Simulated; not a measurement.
# VSe2 (P-3m1): probes of nuclei, edges and cores, part 2 of 2

Aim: for VSe2 (P-3m1) in the cell below, make these runs: field gradients and densities at the nuclei; the cell as listed in the source, atoms relaxed.

DFT PBE+U (U_eff = 3.2 eV on V 3d), scalar-relativistic, plane waves, PAW. The runs add the D3(BJ) dispersion term to the functional named.

### 3 The cell as listed in the source

input.yaml reads:

```yaml
crystal:
  lattice:
    - [3.355, 0.0, 0.0]
    - [0.0, 5.8110304594, 0.0]
    - [0.0, 0.0, 6.134]
  atoms:
    - { symbol: V, position: [0.0, 0.0, 0.0], spin: 1.81 }
    - { symbol: Se, position: [0.0, 0.3364255166, 0.2643895147] }
    - { symbol: Se, position: [0.5, 0.1635752093, 0.7356102792] }
    - { symbol: V, position: [0.5, 0.5, 0.0], spin: -1.81 }
    - { symbol: Se, position: [0.5, 0.8364247907, 0.2643897208] }
    - { symbol: Se, position: [1.0, 0.6635744834, 0.7356104853] }
basis:
  ecutwfc: 420
  ecutrho_ratio: 4
kpoints:
  mp_grid: { grid: [8, 6, 6] }
hamiltonian:
  xc: pbe
  hubbard:
    sites:
      - { species: V, l: d, u_eff: 3.25, starting_ns: start.occupation_matrices }
    ns_hold: { iters: 6 }
  dispersion: d3bj
scf:
  occupations: { method: gaussian, width: 0.05 }
  lower_state_search: "off"
output:
  forces: true
  stress: true
  eigenvalues: true
  populations: true
  efg: { contact_densities: true, quadrupole_moments_barn: { V: -0.052 } }
magnetization:
  spin_polarized: true
relax:
  f_tol: 0.01
  max_steps: 40
```

The open shells start from the occupation matrices of the run at the neighbouring geometry (file start.occupation_matrices).

The run is started by

```sh
> dft run input.yaml --threads 4 --pin off --max-ram 10240MiB --backend cpu --events-out ev --progress --plain --runs-dir out
```

The log of the run:

```text
Warning: crystal.symmetry: narrowed to the stabiliser of the occupation matrices — unitary ops 4 → 4, anti-unitary 4 → 0; lowered by the specified shells (site 0, l: d), (site 3, l: d); largest admitted image defect 6.7e-16, smallest excluded 1.8e-6 — at a rounding scale rather than a splitting's, so precision (not physics) most likely lowered the group: (i) a fixed point transcribed at too few decimals — re-emit the block at full precision (to 7 decimals or more, rounded to nearest) from a symmetrised source (a converged report's `n_mat` / `n_mat_spinor`) (of a frozen-density pass: in the run whose state it reads); (ii) an ideal-frame block (an integer orbital projector, an idealised texture) on a cell whose axes stand turned off the Cartesian frame, by the skew part of `crystal.lattice` components quoted to fewer than ~8 significant digits (a pasted vc-relax cell, a converted CIF) or by a rigid turn of the whole cell — no re-emission of the block helps: idealise the lattice (type its vectors, and each `position_ang` with them, on the ideal axes at full precision, or, with the positions in fractional coordinates, give it by lengths and angles where the standard orientation, in which the cell is then laid, is the block's frame; more digits alone cure only the first) (of a frozen-density pass: in the run whose state it reads); (iii) or the lowering is deliberate and this small, and then it is physics — the group the occupation matrices admit
Warning: output.stress: scf.convergence.dr2_threshold = 1e-7 eV (the SCF's general default) is looser than the 6e-10 eV advised for a printed stress (1e-10 eV for each atom of the cell: 6). What an SCF threshold leaves in a stress goes as its square root, and in the free energy as the threshold itself, and one threshold admits the most on a small cell: of the crystals measured, under no hybrid functional and no lock of the moments, on runs that ended without the residual-converged pass, on stresses that held no estimate of that error, the worst erred by over 100 MPa in a component at 1e-7 eV an atom and by under 5 at 1e-10. Every solve of this run answers to scf.convergence.dr2_threshold, and the tensor of one is reported: a single SCF on the reported geometry and on this run's grids (its basis.xc_grid and basis.ecutrho_ratio typed), with scf.convergence.dr2_threshold at 6e-10 eV or tighter, prints it and tightens no other solve. Else set scf.convergence.dr2_threshold to 6e-10 eV or tighter. The threshold is an SCF's pass mark: one that does not reach it within its budget of iterations ends unconverged, or closes short of it on a stop that the run arms, and scf.convergence.dr2_threshold's page says what that costs each kind of run
Warning: RAYON_NUM_THREADS=4 ignored (pool sized by the plan → 4); use --threads N
V: projections on atomic orbitals take those of the free atom [Ne] 3s2 3p6 3d3 4s2, of charge +0.00 (hamiltonian.pseudopotentials.projection_atoms); the dataset's partial waves leave at most 5.8e-7 of an orbital's norm unspanned inside its sphere
Se: projections on atomic orbitals take those of the free atom [Ar] 3d10 4s2 4p4, of charge +0.00 (hamiltonian.pseudopotentials.projection_atoms); the dataset's partial waves leave at most 2.3e-6 of an orbital's norm unspanned inside its sphere
hamiltonian.hubbard.sites[].starting_ns: atoms 0, 3 take their starting occupation matrices from start.occupation_matrices, whose run converged (SHA-256 )
Engine: dft, aarch64-unknown-linux-gnu
Pseudopotentials: kind: paw
Pseudopotential: V, paw, valence charge 13, recommended cutoff 420 eV (normal), V.paw
Pseudopotential: Se, paw, valence charge 16, recommended cutoff 420 eV (normal), Se.paw
Functional definition: PBE
  parameter kappa = 0.804
  parameter beta = 0.06672455060314922
  exchange = pbe_x(kappa = kappa, mu = beta*pi^2/3)
  correlation = pbe_c(beta = beta)
Crystal: 6 atoms, lattice volume = 119.589 Å³
Basis set: ecut = 420 eV, 2349 PW (Γ), exchange–correlation on 48×80×90 points (8 copies of the dense FFT grid, shifted against one another)
Bands: 57, of which v1, the nominal top of the filled ones, is band 45 counted from 1 (44 counted from 0)
Symmetry: 4 space group operations
Space group: P2/m (ITA 10), of the structure as read, at distance tolerance 4.9e-5 Å
Magnetic group: BNS 10.49 (UNI 56), of the structure as read, at distance tolerance 4.9e-5 Å
k-points: 100 of 288
Non-local potential: V, projectors of the file, l = 0: 3, l = 1: 2, l = 2: 3, l = 3: 1
Non-local potential: Se, projectors of the file, l = 0: 2, l = 1: 2, l = 2: 3, l = 3: 1
PAW form: soft (Blöchl's): semilocal exchange-correlation on the pseudo side does not see the compensation charge
PAW one-centre angular grid: V, 590 points (default); XC on 64 Gauss nodes
PAW one-centre angular grid: Se, 590 points (default); XC on 64 Gauss nodes
Initial density: superposition of atomic densities (chi_scale 0.1, normalization cell, long waves kept (reshape's long-wave potential 0.08 eV rms))
Starting moments: Σ|m| = 3.62 μB on 2 of 6 sites
Starting magnetic order: antiferromagnet; a translation exchanges its spin sublattices: spin-degenerate at every k-point
Initial wavefunctions: pseudopotential atomic-orbital guess
Functional: x = pbe(κ = 0.804, μ = 0.2195149727645171), c = pbe(β = 0.06672455060314922)
SCF iter   1: F=—  HF=-27707.065563 eV  |F-HF|=—  |Δ(HF+E_count)|=         —  Δρ=7.63e-2 (↑7.63e-2 ↓7.63e-2)  dr2=6.34e1  dr2_m=5.94e-1  M=-0.000 μB ∫|m|=4.929 μB  β_m=1.00  ethr=3.10e-3  ⟨swp⟩=5.9  Hψ=38057  notcnv=0  defer=26
preconditioner: auto → Kerker (q_TF=auto, 2.602 Å⁻¹)  [metal: Δε(μ)=0.004 eV  Ē_g=8.033 eV  σ=0.050 eV  W_gap=0.05  n_scr=38 (ndim 8)  ℏωp=19.8 eV  f_vac=0.007  D(μ)=3.54/eV (n_scr^D=22)]
spin=Collinear: Kerker preconditioning applied to the charge; magnetization (m = ρ↑ − ρ↓) channel mixes plain (no charge-response kernel on spin).
SCF iter   2: F=—  HF=-27703.097454 eV  |F-HF|=—  |Δ(HF+E_count)|=    3.97e0  Δρ=3.00e-2 (↑3.00e-2 ↓3.00e-2)  dr2=5.67e0  dr2_m=2.89e-1  M=0.000 μB ∫|m|=4.235 μB  β_m=0.30  ethr=3.10e-3  ⟨swp⟩=3.0  Hψ=23841  notcnv=0  defer=684
SCF iter   3: F=—  HF=-27702.567072 eV  |F-HF|=—  |Δ(HF+E_count)|=   5.30e-1  Δρ=1.96e-2 (↑1.96e-2 ↓1.96e-2)  dr2=4.38e0  dr2_m=1.03e-1  M=0.000 μB ∫|m|=4.360 μB  β_m=1.00  ethr=3.10e-3  ⟨swp⟩=2.0  Hψ=13514  notcnv=0  defer=738
SCF iter   4: F=—  HF=-27701.746216 eV  |F-HF|=—  |Δ(HF+E_count)|=   8.21e-1  Δρ=8.03e-3 (↑8.02e-3 ↓8.03e-3)  dr2=3.31e-1  dr2_m=4.20e-3  M=-0.000 μB ∫|m|=4.416 μB  β_m=1.00  ethr=3.10e-3  ⟨swp⟩=2.9  Hψ=17978  notcnv=0  defer=738
SCF iter   5: F=—  HF=-27701.703871 eV  |F-HF|=—  |Δ(HF+E_count)|=   4.23e-2  Δρ=5.18e-3 (↑5.18e-3 ↓5.18e-3)  dr2=1.54e-1  dr2_m=3.34e-3  M=0.000 μB ∫|m|=4.334 μB  β_m=0.30  ethr=3.68e-4  ⟨swp⟩=2.1  Hψ=16652  notcnv=0  defer=720
SCF iter   6: F=—  HF=-27701.698808 eV  |F-HF|=—  |Δ(HF+E_count)|=   5.06e-3  Δρ=3.14e-3 (↑3.14e-3 ↓3.14e-3)  dr2=2.14e-2  dr2_m=2.14e-3  M=-0.000 μB ∫|m|=4.332 μB  β_m=0.30  ethr=1.71e-4  ⟨swp⟩=2.4  Hψ=17852  notcnv=0  defer=720
SCF iter   7: F=—  HF=-27701.694423 eV  |F-HF|=—  |Δ(HF+E_count)|=   4.39e-3  Δρ=2.53e-3 (↑2.53e-3 ↓2.53e-3)  dr2=3.08e-2  dr2_m=4.56e-4  M=0.000 μB ∫|m|=4.380 μB  β_m=1.00  ethr=2.38e-5  ⟨swp⟩=2.0  Hψ=21366  notcnv=0  defer=720
Mixer restart at iter 7: flushing history
SCF iter   8: F=—  HF=-27701.699292 eV  |F-HF|=—  |Δ(HF+E_count)|=         —  Δρ=9.43e-4 (↑9.42e-4 ↓9.43e-4)  dr2=5.63e-3  dr2_m=3.87e-5  M=-0.000 μB ∫|m|=4.372 μB  β_m=0.30  ethr=2.38e-5  ⟨swp⟩=2.1  Hψ=16066  notcnv=0  defer=720
SCF iter   9: F=—  HF=-27701.701955 eV  |F-HF|=—  |Δ(HF+E_count)|=   2.66e-3  Δρ=5.51e-4 (↑5.51e-4 ↓5.51e-4)  dr2=4.04e-4  dr2_m=2.00e-4  M=0.000 μB ∫|m|=4.358 μB  β_m=0.30  ethr=6.25e-6  ⟨swp⟩=2.1  Hψ=12734  notcnv=0  defer=720
SCF iter  10: F=—  HF=-27701.703970 eV  |F-HF|=—  |Δ(HF+E_count)|=   2.02e-3  Δρ=5.01e-4 (↑5.01e-4 ↓5.01e-4)  dr2=2.78e-4  dr2_m=1.76e-4  M=0.000 μB ∫|m|=4.355 μB  β_m=0.30  ethr=4.49e-7  ⟨swp⟩=2.3  Hψ=19881  notcnv=0  defer=720
SCF iter  11: F=—  HF=-27701.705424 eV  |F-HF|=—  |Δ(HF+E_count)|=   1.45e-3  Δρ=3.44e-4 (↑3.44e-4 ↓3.44e-4)  dr2=3.87e-5  dr2_m=1.14e-4  M=0.000 μB ∫|m|=4.353 μB  β_m=0.30  ethr=3.09e-7  ⟨swp⟩=2.0  Hψ=21358  notcnv=0  defer=720
SCF iter  12: F=—  HF=-27701.706048 eV  |F-HF|=—  |Δ(HF+E_count)|=   6.24e-4  Δρ=3.06e-4 (↑3.06e-4 ↓3.06e-4)  dr2=2.77e-5  dr2_m=9.22e-5  M=0.000 μB ∫|m|=4.353 μB  β_m=0.30  ethr=4.30e-8  ⟨swp⟩=2.0  Hψ=19688  notcnv=0  defer=720
Mixer restart at iter 12: flushing history
spin-set hold released at iteration 12 (site moments contracting): the magnetisation degrees of freedom join the quasi-Newton model from the next iteration; the mixer history was flushed
SCF iter  13: F=—  HF=-27701.706476 eV  |F-HF|=—  |Δ(HF+E_count)|=   4.29e-4  Δρ=2.93e-4 (↑2.93e-4 ↓2.93e-4)  dr2=3.14e-5  dr2_m=7.92e-5  M=0.000 μB ∫|m|=4.352 μB  β_m=0.50  ethr=3.08e-8  ⟨swp⟩=2.0  Hψ=19456  notcnv=0  defer=720
SCF iter  14: F=—  HF=-27701.707468 eV  |F-HF|=—  |Δ(HF+E_count)|=   9.91e-4  Δρ=2.65e-4 (↑2.65e-4 ↓2.65e-4)  dr2=4.94e-5  dr2_m=4.53e-5  M=0.000 μB ∫|m|=4.349 μB  β_m=0.51  ethr=3.08e-8  ⟨swp⟩=2.1  Hψ=19870  notcnv=0  defer=720
SCF iter  15: F=—  HF=-27701.708101 eV  |F-HF|=—  |Δ(HF+E_count)|=   6.34e-4  Δρ=1.92e-4 (↑1.92e-4 ↓1.92e-4)  dr2=3.56e-5  dr2_m=2.06e-5  M=0.000 μB ∫|m|=4.345 μB  β_m=0.86  ethr=3.08e-8  ⟨swp⟩=2.2  Hψ=19874  notcnv=0  defer=720
SCF iter  16: F=—  HF=-27701.708653 eV  |F-HF|=—  |Δ(HF+E_count)|=   5.51e-4  Δρ=1.59e-4 (↑1.59e-4 ↓1.59e-4)  dr2=4.92e-5  dr2_m=1.26e-5  M=0.000 μB ∫|m|=4.342 μB  β_m=0.93  ethr=3.08e-8  ⟨swp⟩=2.5  Hψ=20110  notcnv=0  defer=720
SCF iter  17: F=—  HF=-27701.708887 eV  |F-HF|=—  |Δ(HF+E_count)|=   2.35e-4  Δρ=1.34e-4 (↑1.34e-4 ↓1.34e-4)  dr2=7.93e-5  dr2_m=4.84e-6  M=0.000 μB ∫|m|=4.337 μB  β_m=0.90  ethr=3.08e-8  ⟨swp⟩=2.1  Hψ=19984  notcnv=0  defer=720
SCF iter  18: F=—  HF=-27701.708953 eV  |F-HF|=—  |Δ(HF+E_count)|=   6.58e-5  Δρ=7.11e-5 (↑7.11e-5 ↓7.10e-5)  dr2=1.13e-5  dr2_m=2.60e-6  M=0.000 μB ∫|m|=4.338 μB  β_m=0.85  ethr=3.08e-8  ⟨swp⟩=2.0  Hψ=19981  notcnv=0  defer=720
iter 19 did not close the SCF: its close was put off until two iterations running show no level that it waits for move by more than its bar (scf_convergence_deferred on its scf_iter line)
SCF iter  19: F=-27701.708964 eV  HF=-27701.708964 eV  |F-HF|=8.95e-8  |Δ(HF+E_count)|=   1.08e-5  Δρ=2.03e-5 (↑2.02e-5 ↓2.03e-5)  dr2=8.83e-7  dr2_m=2.52e-7  M=0.000 μB ∫|m|=4.338 μB  β_m=0.93  ethr=2.78e-9  ⟨swp⟩=8.9  Hψ=54135  notcnv=0
iter 20 did not close the SCF: its close was put off until two iterations running show no level that it waits for move by more than its bar (scf_convergence_deferred on its scf_iter line)
SCF iter  20: F=-27701.708964 eV  HF=-27701.708965 eV  |F-HF|=4.41e-7  |Δ(HF+E_count)|=   1.07e-6  Δρ=7.97e-6 (↑7.90e-6 ↓7.97e-6)  dr2=5.81e-7  dr2_m=6.61e-9  M=0.000 μB ∫|m|=4.338 μB  β_m=0.96  ethr=9.82e-10  ⟨swp⟩=2.4  Hψ=35326  notcnv=0
SCF iter  21: F=-27701.708965 eV  HF=-27701.708965 eV  |F-HF|=2.56e-9  |Δ(HF+E_count)|=   3.93e-8  Δρ=2.86e-6 (↑2.24e-6 ↓2.86e-6)  dr2=3.23e-8  dr2_m=2.57e-9  M=-0.000 μB ∫|m|=4.338 μB  ethr=6.46e-10  ⟨swp⟩=1.9  Hψ=29473  notcnv=0
SCF 1 converged in 21 iterations: F = -27701.708965 eV  dr2 = 3.23e-8
relax step   1: F+E_penalty+E_count = -27701.70896493 eV  Δ(F+E_penalty+E_count) = +0.000e0 eV  max|allowed force component| = 9.795e-2 eV/Å  Δτ_max = 0.0000 Å  (21 SCF iters, dr2 threshold 2.50e-6 eV, accepted)
[... 22 lines left out ...]
relax step   2: F+E_penalty+E_count = -27701.71167286 eV  Δ(F+E_penalty+E_count) = -2.708e-3 eV  max|allowed force component| = 3.601e-2 eV/Å  Δτ_max = 0.0160 Å  (14 SCF iters, dr2 threshold 6.00e-7 eV, accepted)
[... 18 lines left out ...]
relax step   3: F+E_penalty+E_count = -27701.71192965 eV  Δ(F+E_penalty+E_count) = -2.568e-4 eV  max|allowed force component| = 1.919e-3 eV/Å  Δτ_max = 0.0033 Å  (13 SCF iters, accepted)
SCF converged after 13 iterations
Magnetization: 0.0000 μB (45.0000 up, 45.0000 down)
Absolute magnetization: 4.2828 μB (∫|ρ↑−ρ↓|, with the PAW one-centre terms)
Spin contamination: 1.8967 ħ² per cell (⟨S²⟩ above its minimum at these occupations)
Per-site moments (μB) at R_I (Å): [(1.632894791814831, 1.0352251182953254), (0.07777127503513989, 1.035223917735271), (-0.0777700984174316, 1.0352251182953254), (-1.6328665115631584, 1.0352239177352704), (-0.07777009841743182, 1.035225118295326), (0.07777127503513964, 1.0352239177352704)]
Free energy (F): -27701.711930 eV
Harris-Foulkes:  -27701.711930 eV  (|F-HF|=1.49e-8)
Internal energy: -27701.707768 eV  (E = F + TS)
E sigma→0 (E₀):  -27701.709849 eV
Entropy (-TS):   -0.004161 eV (-0.694 meV/atom)
Fermi energy:    10.465973 eV
--- Per-component energies (eV) ---
  E_band       = -1820.914020
  E_kinetic    = 1146.249247
  E_local      = -11672.601040  (includes V_loc(G=0)·N_el)
  E_nonlocal   = -2469.933831
  E_hartree    = 5711.821730
  E_xc         = -678.196256
  E_vxc        = -723.965219  (∫ρ·V_xc dr)
  E_hubbard    = 4.918771  (on-site DFT+U / exact-exchange correction)
  E_vhub       = -2.350342  (the Hubbard potential's part of the band-sum identity)
  E_paw        = -9872.631545  (= ΣΔE_a)
  E_vpaw       = 478.050317  (= ΣTr[D̂ρ^β])
  E_aug_tail   = -0.001754  (compensation charges beyond the density's cutoff)
  E_ewald      = -9868.685214
  E_disp       = -2.647876  (pairwise vdW)
  E_smearing   = -0.004161  (= −TS)
  E_closure    = 0.000000  (closes the sum)
  Σ components = -27701.711930   (vs F -27701.711930, Δ=0.00e0)
--- Specified on-site occupations, and those of the state reported ---
  electrons in the specified blocks: 7.4159 specified, 7.5003 found
  site 0 (l=d) ↑: largest change of an orbital's occupation 0.0621; electrons 2.8244 specified, 2.8410 found; spectral distance 0.0226
  site 3 (l=d) ↓: largest change of an orbital's occupation 0.0621; electrons 2.8244 specified, 2.8410 found; spectral distance 0.0226
  site 0 (l=d) ↓: largest change of an orbital's occupation 0.0139; electrons 0.8835 specified, 0.9092 found; spectral distance 0.0147
  site 3 (l=d) ↑: largest change of an orbital's occupation 0.0139; electrons 0.8835 specified, 0.9092 found; spectral distance 0.0147
--- Forces (eV/Å), atoms counted from 1 ---
  atom   1  V      0.00000000     0.00000000     0.00000000
  atom   2  Se     0.00000000     0.00181667     0.00182191
  atom   3  Se    -0.00000000    -0.00191853    -0.00180352
  atom   4  V      0.00000000     0.00000000    -0.00000000
  atom   5  Se     0.00000000     0.00191853     0.00180352
  atom   6  Se    -0.00000000    -0.00181667    -0.00182191
  max |Σ_I F_I| component: 8.28e-29 eV/Å
--- Stress (GPa, compression-positive) ---
        2.899382      -0.000000      -0.000000
       -0.000000       2.543165       0.152006
       -0.000000       0.151884      -0.188038
  P = ⅓ Tr σ = 1.7515 GPa (17.515 kbar)
--- PAW observables at the nuclei: V_zz in 10²¹ V/m², potentials from the cell's mean, atoms counted from 1 ---
  atom   1  V  V_zz =    -3.506292   η = 0.7108   by run symmetry: allowed   C_q = +4.4087 MHz
            electrostatic potential = -2691.302978 V   contact ρ = 66000.574890 e/Å³   contact ρ_s (e/Å³): all electrons -0.979250, valence +1.821811
  atom   2  Se V_zz =    -9.327346   η = 0.5071   by run symmetry: allowed
            electrostatic potential = -4712.282143 V   contact ρ = 262890.216035 e/Å³   contact ρ_s (e/Å³): all electrons -0.176552, valence -0.332624
  atom   3  Se V_zz =    -9.327240   η = 0.5069   by run symmetry: allowed
            electrostatic potential = -4712.282145 V   contact ρ = 262890.216102 e/Å³   contact ρ_s (e/Å³): all electrons +0.176597, valence +0.332665
  atom   4  V  V_zz =    -3.506165   η = 0.7108   by run symmetry: allowed   C_q = +4.4085 MHz
            electrostatic potential = -2691.301595 V   contact ρ = 66000.575136 e/Å³   contact ρ_s (e/Å³): all electrons +0.979213, valence -1.821796
  atom   5  Se V_zz =    -9.327240   η = 0.5069   by run symmetry: allowed
            electrostatic potential = -4712.282145 V   contact ρ = 262890.216102 e/Å³   contact ρ_s (e/Å³): all electrons +0.176597, valence +0.332665
  atom   6  Se V_zz =    -9.327346   η = 0.5071   by run symmetry: allowed
            electrostatic potential = -4712.282143 V   contact ρ = 262890.216035 e/Å³   contact ρ_s (e/Å³): all electrons -0.176552, valence -0.332624
--- Band table (eV; the first three rows and the last of 200) ---
  k-point 0 ↑: bands = ["-54.3865", "-52.6728", "-36.7458", "-36.7452", "-36.7432", "-36.7429", "-36.7318", "-36.7313", "-36.7265", "-36.7263", "-36.7131", "-36.7129", "-36.7060", "-36.7052", "-36.7011", "-36.7007", "-36.6927", "-36.6926", "-36.6899", "-36.6891", "-36.6785", "-36.6783", "-28.3363", "-28.2206", "-28.1474", "-27.0307", "-26.4940", "-26.0799", "-3.6756", "-2.3134", "-1.6619", "-1.6123", "4.9672", "5.0149", "6.3256", "7.8028", "7.9172", "8.1631", "8.7615", "9.0366", "9.4522", "9.6781", "9.8524", "10.5885", "11.1264", "11.7396", "11.7962", "12.2251", "13.3673", "13.5976", "13.8043", "14.4560", "14.5648", "14.5891", "16.9371", "17.0306", "17.2253"]
[... 3 lines left out ...]
Occupation matrices written to <dir>
--- Relaxed structure (3 steps of the walk, 3 accepted, 0 SCFs on fresh bases) ---
  F+E_penalty+E_count = -27701.71192965 eV   max|allowed force component| = 1.919e-3 eV/Å
  atoms:
    - { symbol: V, position: [1.2138716427925016e-34, 0.0, 1.1783525404689756e-20] }
    - { symbol: Se, position: [-1.4052208672721075e-34, 0.3381048976817047, 0.26283034746820383] }
    - { symbol: Se, position: [0.5, 0.1618961767937298, 0.7371695079191377] }
    - { symbol: V, position: [0.5, 0.5, 1.1783525404689756e-20] }
    - { symbol: Se, position: [0.5, 0.8381038232062701, 0.2628304920808625] }
    - { symbol: Se, position: [1.0, 0.6618951023182952, 0.7371696525317963] }
--- Löwdin populations: 6 sites ---
  site symbol       q [e]    m [muB]
     0      V     12.2562     1.9558
     1     Se     16.2849     0.1389
     2     Se     16.2849    -0.1389
     3      V     12.2561    -1.9557
     4     Se     16.2849    -0.1389
     5     Se     16.2849     0.1389
  spilling = 0.003868 (of n_electrons = 90.000000)
```

It took 2.3 min on 4 threads of Arm Neoverse V1, shared host; peak memory 1.4 GiB.

Step by step:

| step | energy from step 1 (meV/atom) | largest force component (eV/Å) |
| --- | --- | --- |
| 1 | 0.0 | 0.098 |
| 2 | -0.5 | 0.036 |
| 3 | -0.5 | 0.002 |

Step 1 is the start.

This gives: volume 19.931 Å³/atom, pressure 1.75 GPa, metallic, moments in the atoms' spheres V 1.63, -1.63; Se 0.08, -0.08 μB.

| site | Vzz (10²¹ V/m²) | η | isotope | CQ (MHz) |
| --- | --- | --- | --- | --- |
| V1 | -3.506 | 0.71 | 51V | 4.41 |
| Se2 | -9.327 | 0.51 | - | - |
| Se3 | -9.327 | 0.51 | - | - |
| V4 | -3.506 | 0.71 | 51V | 4.41 |
| Se5 | -9.327 | 0.51 | - | - |
| Se6 | -9.327 | 0.51 | - | - |

### 4 Outcome

This closing draws on all 2 parts.

| quantity | value |
| --- | --- |
| largest field gradient | 6.90 × 10²¹ V/m² at Se2 |
| largest field gradient (listed cell) | -9.33 × 10²¹ V/m² at Se2 |
| pressure at the listed cell | 1.8 GPa |

At the listed cell this level shows 1.8 GPa: it wants a larger volume, 20.33 against 19.93 Å³/atom. With a Hubbard U or exact exchange the result depends on the state in which the open shell ends, and a lower one can't be excluded.
